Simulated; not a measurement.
# H₂ on a ZrC(100) slab cut from the Fm-3m phase: a line through an energy map

One line of a two-coordinate grid on H₂ on a ZrC(100) slab cut from the Fm-3m phase (24 atoms of substrate and one adsorbate in a 2 × 2 cell): height of the H2 axis above the plane of C21 is varied, at distance H25-H26 = 0.650 Å.

Program: an electronic-structure code. Level of theory: DFT PBE, scalar-relativistic, plane waves, PAW. These are calculated values, not measurements.

## 1. The system as given

The structure is orthorhombic, space group Pmm2 (No. 25). Conventional cell: a = 6.659 Å, b = 6.659 Å, c = 22.614 Å, α = 90.00°, β = 90.00°, γ = 90.00°. Zr (site symmetry 1) is surrounded by 5 C at 2.28 to 2.35 Å. C (site symmetry mm2) is surrounded by 5 Zr at 2.28 to 2.35 Å. Zr (site symmetry mm2) is surrounded by 6 C at 2.28 to 2.35 Å. Only part of the 16 independent sites is listed.

Structure file:

```cif
data_structure
_symmetry_space_group_name_H-M 'Pmm2'
_symmetry_Int_Tables_number 25
_cell_length_a 6.6590
_cell_length_b 6.6590
_cell_length_c 22.6141
_cell_angle_alpha 90.000
_cell_angle_beta 90.000
_cell_angle_gamma 90.000
_cell_volume 1002.75
loop_
_atom_site_label
_atom_site_type_symbol
_atom_site_symmetry_multiplicity
_atom_site_Wyckoff_symbol
_atom_site_fract_x
_atom_site_fract_y
_atom_site_fract_z
_atom_site_occupancy
Zr1 Zr 4 i 0.75000 0.75000 0.17688 1
C1 C 1 a 0.00000 0.00000 0.17688 1
C2 C 1 b 0.00000 0.50000 0.17688 1
C3 C 1 c 0.50000 0.00000 0.17688 1
C4 C 1 d 0.50000 0.50000 0.17688 1
Zr2 Zr 1 a 0.00000 0.00000 0.27790 1
Zr3 Zr 1 b 0.00000 0.50000 0.27790 1
Zr4 Zr 1 c 0.50000 0.00000 0.27790 1
Zr5 Zr 1 d 0.50000 0.50000 0.27790 1
C5 C 4 i 0.75000 0.75000 0.27763 1
Zr6 Zr 4 i 0.75000 0.75000 0.37781 1
C6 C 1 a 0.00000 0.00000 0.38092 1
C7 C 1 b 0.00000 0.50000 0.38092 1
C8 C 1 c 0.50000 0.00000 0.38092 1
C9 C 1 d 0.50000 0.50000 0.38092 1
H1 H 2 e 0.95119 0.00000 0.44327 1
```

This is the geometry of the first run shown, built on a cell relaxed beforehand with the same method.

## 2. The scan

Atoms count from 1 in the order of the input.

H2 lies flat over one site of a rigid substrate while its bond length and height are varied.

First coordinate, distance H25-H26: 8 values from 0.650 to 2.650 Å. Second coordinate, height of the H2 axis above the plane of C21: 9 values from 0.45 to 3.60 Å.

Nothing else is relaxed. Points are written as (first, second).

## 3. Point (0.650 Å, 1.41 Å)

The cell repeats along c, and a dipole correction in the vacuum removes the field between the copies.

Contents of input.yaml:

```yaml
crystal:
  lattice:
    - [6.6589726739, 0.0, 0.0]
    - [0.0, 6.6589726739, 0.0]
    - [0.0, 0.0, 22.6141117843]
  atoms:
    - { symbol: Zr, position: [0.0, 0.0, 0.1768807034] }
    - { symbol: Zr, position: [0.0, 0.5, 0.1768807034] }
    - { symbol: Zr, position: [0.5, 0.0, 0.1768807034] }
    - { symbol: Zr, position: [0.5, 0.5, 0.1768807034] }
    - { symbol: C, position: [0.25, 0.25, 0.1768807034] }
    - { symbol: C, position: [0.25, 0.75, 0.1768807034] }
    - { symbol: C, position: [0.75, 0.25, 0.1768807034] }
    - { symbol: C, position: [0.75, 0.75, 0.1768807034] }
    - { symbol: Zr, position: [0.25, 0.25, 0.2778976195] }
    - { symbol: Zr, position: [0.25, 0.75, 0.2778976195] }
    - { symbol: Zr, position: [0.75, 0.25, 0.2778976195] }
    - { symbol: Zr, position: [0.75, 0.75, 0.2778976195] }
    - { symbol: C, position: [0.0, 0.0, 0.27762936] }
    - { symbol: C, position: [0.0, 0.5, 0.27762936] }
    - { symbol: C, position: [0.5, 0.0, 0.27762936] }
    - { symbol: C, position: [0.5, 0.5, 0.27762936] }
    - { symbol: Zr, position: [0.0, 0.0, 0.3778109468] }
    - { symbol: Zr, position: [0.0, 0.5, 0.3778109468] }
    - { symbol: Zr, position: [0.5, 0.0, 0.3778109468] }
    - { symbol: Zr, position: [0.5, 0.5, 0.3778109468] }
    - { symbol: C, position: [0.25, 0.25, 0.380917538] }
    - { symbol: C, position: [0.25, 0.75, 0.380917538] }
    - { symbol: C, position: [0.75, 0.25, 0.380917538] }
    - { symbol: C, position: [0.75, 0.75, 0.380917538] }
    - { symbol: H, position: [0.2011936727, 0.25, 0.4432679859] }
    - { symbol: H, position: [0.2988063273, 0.25, 0.4432679859] }
basis:
  ecutwfc: 420
kpoints:
  mp_grid: { grid: [4, 4, 1] }
hamiltonian:
  xc: pbe
scf:
  occupations: { method: gaussian, width: 0.1 }
output:
  forces: true
  eigenvalues: true
efield:
  axis: 3
  dipole_correction: true
  ramp_width: 0.04
```

On the command line:

```
$ dft run input.yaml --threads 4 --pin off --max-ram 12288MiB --backend cpu --events-out ev --progress --plain --runs-dir out
```

The log of the run (excerpt; [...] marks lines left out):

```text
Warning: RAYON_NUM_THREADS=4 ignored (pool sized by the plan → 4); use --threads N
[...]
Pseudopotentials: kind: paw
Pseudopotential: Zr, paw, valence charge 12, recommended cutoff 420 eV (normal), Zr.paw
Pseudopotential: C, paw, valence charge 4, recommended cutoff 420 eV (normal), C.paw
Pseudopotential: H, paw, valence charge 1, recommended cutoff 420 eV (normal), H.paw
Functional definition: PBE
[...]
Crystal: 26 atoms, lattice volume = 1002.753 Å³
Basis set: ecut = 420 eV, 19611 PW (Γ), exchange–correlation on 90×90×320 points (8 copies of the dense FFT grid, shifted against one another)
Bands: 123, of which v1, the nominal top of the filled ones, is band 97 counted from 1 (96 counted from 0)
Symmetry: 4 space group operations
Space group: Pmm2 (ITA 25), of the structure as read, at distance tolerance 1.0e-4 Å
k-points: 9 of 16
[...]
SCF iter   1: F=—  HF=-53257.307062 eV  |F-HF|=—  |Δ(HF+E_count)|=         —  Δρ=4.03e-3  dr2=1.87e0  ethr=1.77e-3  p=-0.012 e·Å  D=-2.21e-3 V/Å  ΔV_dip=0.05 eV  dr2_dipole=6.34e-1  V_vac-E_F(+/−)=3.37/3.32 eV  ⟨swp⟩=10.8  Hψ=5323  notcnv=0  defer=8
[...]
SCF iter  16: F=-53257.209613 eV  HF=-53257.209613 eV  |F-HF|=7.29e-8  |Δ(HF+E_count)|=   1.43e-7  Δρ=1.24e-6  dr2=3.09e-8  ethr=5.15e-11  p=0.074 e·Å  D=1.33e-2 V/Å  ΔV_dip=-0.30 eV  dr2_dipole=5.71e-10  V_vac-E_F(+/−)=3.29/3.59 eV  ⟨swp⟩=33.2  Hψ=6452  notcnv=0
[...]
SCF converged after 16 iterations
Free energy (F): -53257.209613 eV
[...]
E sigma→0 (E₀):  -53257.181314 eV
Entropy (-TS):   -0.056597 eV (-2.177 meV/atom)
Fermi energy:    2.384476 eV
Dipole field:    D = 0.013276 V/Å  (p = 0.073572 e·Å, saw-weighted, corrected)
Work function:   Φ+ = 3.2858 eV   Φ− = 3.5860 eV
Levels:          The Fermi level and band energies are counted from a zero that moves with the ramp; work functions are not
[...]
--- Forces (eV/Å), atoms counted from 1 ---
  atom   1  Zr    -0.04403086    -0.03073948     0.64594851
  atom   2  Zr    -0.04403086     0.03073948     0.64594851
  atom   3  Zr     0.04403086    -0.03073948     0.64594851
  atom   4  Zr     0.04403086     0.03073948     0.64594851
  atom   5  C      0.00000000     0.00000000    -0.26670985
  atom   6  C      0.00000000     0.00000000    -0.69584299
  atom   7  C      0.00000000     0.00000000    -0.69424688
  atom   8  C      0.00000000     0.00000000    -0.60192842
[...]
--- Band table (eV; the first three rows and the last of 9) ---
[...]
```

Run time: 79 s. Hardware: 4 threads of Intel Xeon at 2.50GHz (Skylake/Cascade Lake), shared host; peak memory 2.6 GiB.

From the log: work function 3.29 eV (top face), 3.59 eV (bottom face); dipole along +c 0.074 e·Å per cell.

## 4. The run at (0.650 Å, 1.73 Å)

Edit input.yaml of step 3 so:

```diff
@@ -30,4 +30,4 @@
     - { symbol: C, position: [0.75, 0.75, 0.380917538] }
-    - { symbol: H, position: [0.2011936727, 0.25, 0.4432679859] }
-    - { symbol: H, position: [0.2988063273, 0.25, 0.4432679859] }
+    - { symbol: H, position: [0.2011936727, 0.25, 0.4574184422] }
+    - { symbol: H, position: [0.2988063273, 0.25, 0.4574184422] }
 basis:
```

On the command line:

```
$ dft run input.yaml --threads 4 --pin off --max-ram 12288MiB --backend cpu --events-out ev --progress --plain --runs-dir out
```

The log of the run (excerpt; [...] marks lines left out):

```text
Warning: RAYON_NUM_THREADS=4 ignored (pool sized by the plan → 4); use --threads N
[...]
[... 5 set-up lines as earlier in the session ...]
[...]
Crystal: 26 atoms, lattice volume = 1002.753 Å³
Basis set: ecut = 420 eV, 19611 PW (Γ), exchange–correlation on 90×90×320 points (8 copies of the dense FFT grid, shifted against one another)
Bands: 123, of which v1, the nominal top of the filled ones, is band 97 counted from 1 (96 counted from 0)
[... 2 set-up lines as earlier in the session ...]
k-points: 9 of 16
[...]
SCF converged after 9 iterations
Free energy (F): -53258.328536 eV
[...]
E sigma→0 (E₀):  -53258.305736 eV
Entropy (-TS):   -0.045599 eV (-1.754 meV/atom)
Fermi energy:    2.100474 eV
Dipole field:    D = -0.007804 V/Å  (p = -0.043245 e·Å, saw-weighted, corrected)
Work function:   Φ+ = 3.8454 eV   Φ− = 3.6689 eV
Levels:          The Fermi level and band energies are counted from a zero that moves with the ramp; work functions are not
[...]
--- Forces (eV/Å), atoms counted from 1 ---
  atom   1  Zr    -0.03812791    -0.03897676     0.48580810
  atom   2  Zr    -0.03812791     0.03897676     0.48580810
  atom   3  Zr     0.03812791    -0.03897676     0.48580810
  atom   4  Zr     0.03812791     0.03897676     0.48580810
  atom   5  C      0.00000000     0.00000000    -0.24471539
  atom   6  C      0.00000000     0.00000000    -0.58813360
  atom   7  C      0.00000000     0.00000000    -0.58820479
  atom   8  C      0.00000000     0.00000000    -0.48380150
[...]
--- Band table (eV; the first three rows and the last of 9) ---
[...]
```

Run time: 71 s. Hardware: 4 threads of Intel Xeon at 2.50GHz (Skylake/Cascade Lake), shared host; peak memory 2.6 GiB.

Read from this run: work function 3.85 eV (top face), 3.67 eV (bottom face); dipole along +c -0.043 e·Å per cell.

## 5. Grid point (0.650 Å, 2.05 Å)

Edit input.yaml of step 4 so:

```diff
@@ -30,4 +30,4 @@
     - { symbol: C, position: [0.75, 0.75, 0.380917538] }
-    - { symbol: H, position: [0.2011936727, 0.25, 0.4574184422] }
-    - { symbol: H, position: [0.2988063273, 0.25, 0.4574184422] }
+    - { symbol: H, position: [0.2011936727, 0.25, 0.4715688985] }
+    - { symbol: H, position: [0.2988063273, 0.25, 0.4715688985] }
 basis:
```

On the command line:

```
$ dft run input.yaml --threads 4 --pin off --max-ram 12288MiB --backend cpu --events-out ev --progress --plain --runs-dir out
```

The log of the run (excerpt; [...] marks lines left out):

```text
[...]
SCF converged after 8 iterations
Free energy (F): -53259.370051 eV
[...]
E sigma→0 (E₀):  -53259.346710 eV
Entropy (-TS):   -0.046681 eV (-1.795 meV/atom)
Fermi energy:    2.131082 eV
Dipole field:    D = -0.008223 V/Å  (p = -0.045569 e·Å, saw-weighted, corrected)
Work function:   Φ+ = 3.8044 eV   Φ− = 3.6185 eV
Levels:          The Fermi level and band energies are counted from a zero that moves with the ramp; work functions are not
[...]
--- Forces (eV/Å), atoms counted from 1 ---
  atom   1  Zr    -0.01418179    -0.01501955     0.51763718
  atom   2  Zr    -0.01418179     0.01501955     0.51763718
  atom   3  Zr     0.01418179    -0.01501955     0.51763718
  atom   4  Zr     0.01418179     0.01501955     0.51763718
  atom   5  C      0.00000000     0.00000000    -0.42751254
  atom   6  C      0.00000000     0.00000000    -0.54520637
  atom   7  C      0.00000000     0.00000000    -0.54493732
  atom   8  C      0.00000000     0.00000000    -0.50563872
[...]
--- Band table (eV; the first three rows and the last of 9) ---
[...]
```

It took 69 s on 4 threads of Intel Xeon at 2.50GHz (Skylake/Cascade Lake), shared host; peak memory 2.8 GiB.

This gives work function 3.80 eV (top face), 3.62 eV (bottom face); dipole along +c -0.046 e·Å per cell.

## 6. The run at (0.650 Å, 2.60 Å)

Edit input.yaml of step 5 so:

```diff
@@ -30,4 +30,4 @@
     - { symbol: C, position: [0.75, 0.75, 0.380917538] }
-    - { symbol: H, position: [0.2011936727, 0.25, 0.4715688985] }
-    - { symbol: H, position: [0.2988063273, 0.25, 0.4715688985] }
+    - { symbol: H, position: [0.2011936727, 0.25, 0.4958899952] }
+    - { symbol: H, position: [0.2988063273, 0.25, 0.4958899952] }
 basis:
```

On the command line:

```
$ dft run input.yaml --threads 4 --pin off --max-ram 12288MiB --backend cpu --events-out ev --progress --plain --runs-dir out
```

The log of the run (excerpt; [...] marks lines left out):

```text
Warning: RAYON_NUM_THREADS=4 ignored (pool sized by the plan → 4); use --threads N
[...]
[... 5 set-up lines as earlier in the session ...]
[...]
Crystal: 26 atoms, lattice volume = 1002.753 Å³
Basis set: ecut = 420 eV, 19611 PW (Γ), exchange–correlation on 90×90×320 points (8 copies of the dense FFT grid, shifted against one another)
Bands: 123, of which v1, the nominal top of the filled ones, is band 97 counted from 1 (96 counted from 0)
[... 2 set-up lines as earlier in the session ...]
k-points: 9 of 16
[...]
SCF converged after 8 iterations
Free energy (F): -53260.140414 eV
[...]
E sigma→0 (E₀):  -53260.116652 eV
Entropy (-TS):   -0.047524 eV (-1.828 meV/atom)
Fermi energy:    2.154755 eV
Dipole field:    D = -0.008111 V/Å  (p = -0.044949 e·Å, saw-weighted, corrected)
Work function:   Φ+ = 3.7645 eV   Φ− = 3.5811 eV
Levels:          The Fermi level and band energies are counted from a zero that moves with the ramp; work functions are not
[...]
--- Forces (eV/Å), atoms counted from 1 ---
  atom   1  Zr    -0.00257312    -0.00292626     0.53040632
  atom   2  Zr    -0.00257312     0.00292626     0.53040632
  atom   3  Zr     0.00257312    -0.00292626     0.53040632
  atom   4  Zr     0.00257312     0.00292626     0.53040632
  atom   5  C      0.00000000     0.00000000    -0.50323898
  atom   6  C      0.00000000     0.00000000    -0.51457562
  atom   7  C      0.00000000     0.00000000    -0.51398124
  atom   8  C      0.00000000     0.00000000    -0.51245186
[...]
--- Band table (eV; the first three rows and the last of 9) ---
[...]
```

It took 98 s on 4 threads of Intel Xeon at 2.50GHz (Skylake/Cascade Lake), shared host; peak memory 2.7 GiB.

Read from this run: work function 3.76 eV (top face), 3.58 eV (bottom face); dipole along +c -0.045 e·Å per cell.

## 7. Grid point (0.650 Å, 3.00 Å)

Edit input.yaml of step 6 so:

```diff
@@ -30,4 +30,4 @@
     - { symbol: C, position: [0.75, 0.75, 0.380917538] }
-    - { symbol: H, position: [0.2011936727, 0.25, 0.4958899952] }
-    - { symbol: H, position: [0.2988063273, 0.25, 0.4958899952] }
+    - { symbol: H, position: [0.2011936727, 0.25, 0.5135780655] }
+    - { symbol: H, position: [0.2988063273, 0.25, 0.5135780655] }
 basis:
```

On the command line:

```
$ dft run input.yaml --threads 4 --pin off --max-ram 12288MiB --backend cpu --events-out ev --progress --plain --runs-dir out
```

The log of the run (excerpt; [...] marks lines left out):

```text
[...]
SCF converged after 8 iterations
Free energy (F): -53260.320043 eV
[...]
E sigma→0 (E₀):  -53260.296322 eV
Entropy (-TS):   -0.047442 eV (-1.825 meV/atom)
Fermi energy:    2.152315 eV
Dipole field:    D = -0.008850 V/Å  (p = -0.049041 e·Å, saw-weighted, corrected)
Work function:   Φ+ = 3.7710 eV   Φ− = 3.5709 eV
Levels:          The Fermi level and band energies are counted from a zero that moves with the ramp; work functions are not
[...]
--- Forces (eV/Å), atoms counted from 1 ---
  atom   1  Zr    -0.00062963    -0.00078806     0.53111211
  atom   2  Zr    -0.00062963     0.00078806     0.53111211
  atom   3  Zr     0.00062963    -0.00078806     0.53111211
  atom   4  Zr     0.00062963     0.00078806     0.53111211
  atom   5  C      0.00000000     0.00000000    -0.50858526
  atom   6  C      0.00000000     0.00000000    -0.50742629
  atom   7  C      0.00000000     0.00000000    -0.50699878
  atom   8  C      0.00000000     0.00000000    -0.50941039
[...]
--- Band table (eV; the first three rows and the last of 9) ---
[...]
```

Run time: 49 s. Hardware: 4 threads of Intel Xeon at 2.50GHz (Skylake/Cascade Lake), shared host; peak memory 2.6 GiB.

Read from this run: work function 3.77 eV (top face), 3.57 eV (bottom face); dipole along +c -0.049 e·Å per cell.

## 8. The run at (0.650 Å, 3.60 Å)

Edit input.yaml of step 7 so:

```diff
@@ -30,4 +30,4 @@
     - { symbol: C, position: [0.75, 0.75, 0.380917538] }
-    - { symbol: H, position: [0.2011936727, 0.25, 0.5135780655] }
-    - { symbol: H, position: [0.2988063273, 0.25, 0.5135780655] }
+    - { symbol: H, position: [0.2011936727, 0.25, 0.5401101711] }
+    - { symbol: H, position: [0.2988063273, 0.25, 0.5401101711] }
 basis:
```

On the command line:

```
$ dft run input.yaml --threads 4 --pin off --max-ram 12288MiB --backend cpu --events-out ev --progress --plain --runs-dir out
```

The log of the run (excerpt; [...] marks lines left out):

```text
[...]
SCF converged after 8 iterations
Free energy (F): -53260.399502 eV
[...]
E sigma→0 (E₀):  -53260.375839 eV
Entropy (-TS):   -0.047326 eV (-1.820 meV/atom)
Fermi energy:    2.141960 eV
Dipole field:    D = -0.009999 V/Å  (p = -0.055412 e·Å, saw-weighted, corrected)
Work function:   Φ+ = 3.7910 eV   Φ− = 3.5649 eV
Levels:          The Fermi level and band energies are counted from a zero that moves with the ramp; work functions are not
[...]
--- Forces (eV/Å), atoms counted from 1 ---
  atom   1  Zr    -0.00001365    -0.00005556     0.53079091
  atom   2  Zr    -0.00001365     0.00005556     0.53079091
  atom   3  Zr     0.00001365    -0.00005556     0.53079091
  atom   4  Zr     0.00001365     0.00005556     0.53079091
  atom   5  C      0.00000000     0.00000000    -0.50651905
  atom   6  C      0.00000000     0.00000000    -0.50446881
  atom   7  C      0.00000000     0.00000000    -0.50426533
  atom   8  C      0.00000000     0.00000000    -0.50595578
[...]
--- Band table (eV; the first three rows and the last of 9) ---
[...]
```

Run time: 72 s. Hardware: 4 threads of Intel Xeon at 2.50GHz (Skylake/Cascade Lake), shared host; peak memory 2.6 GiB.

From the log: work function 3.79 eV (top face), 3.56 eV (bottom face); dipole along +c -0.055 e·Å per cell.

## 9. The line in numbers

```
height of the H2 axis above the plane of C21 (Å)  step  energy (eV)  slope (eV per Å)  dipole moment (e·Å)
                                            0.77     –         7.36             −32.4                 0.17
                                            1.09     –         3.31              −1.7                 0.17
                                            1.41     3         3.19              −1.9                 0.07
                                            1.73     4         2.07              −4.1                −0.04
                                            2.05     5         1.03              −2.4                −0.05
                                            2.60     6         0.26              −0.7                −0.04
                                            3.00     7         0.08              −0.3                −0.05
                                            3.60     8         0.00              −0.1                −0.06
```

Energies count from the lowest point of the line. Rows without a step come from runs not printed here or follow by symmetry. Slopes come from the forces (and the stress, where the cell changes), not from differences of energies.

In words: The energy is lowest at the end of the line, 3.60 Å, so the minimum along this coordinate may lie outside the range. The highest point computed, at 0.77 Å, lies 7.36 eV above the lowest. This is one cut through a surface in two coordinates; the map's lowest point lies off it. The runs have no spin polarisation; an open-shell atom or a torn bond's fragment regains its moment more than about 2.3 Å from its partners, so points where that holds lie too high, by up to some tenths of an eV; an intact closed-shell molecule is not affected.
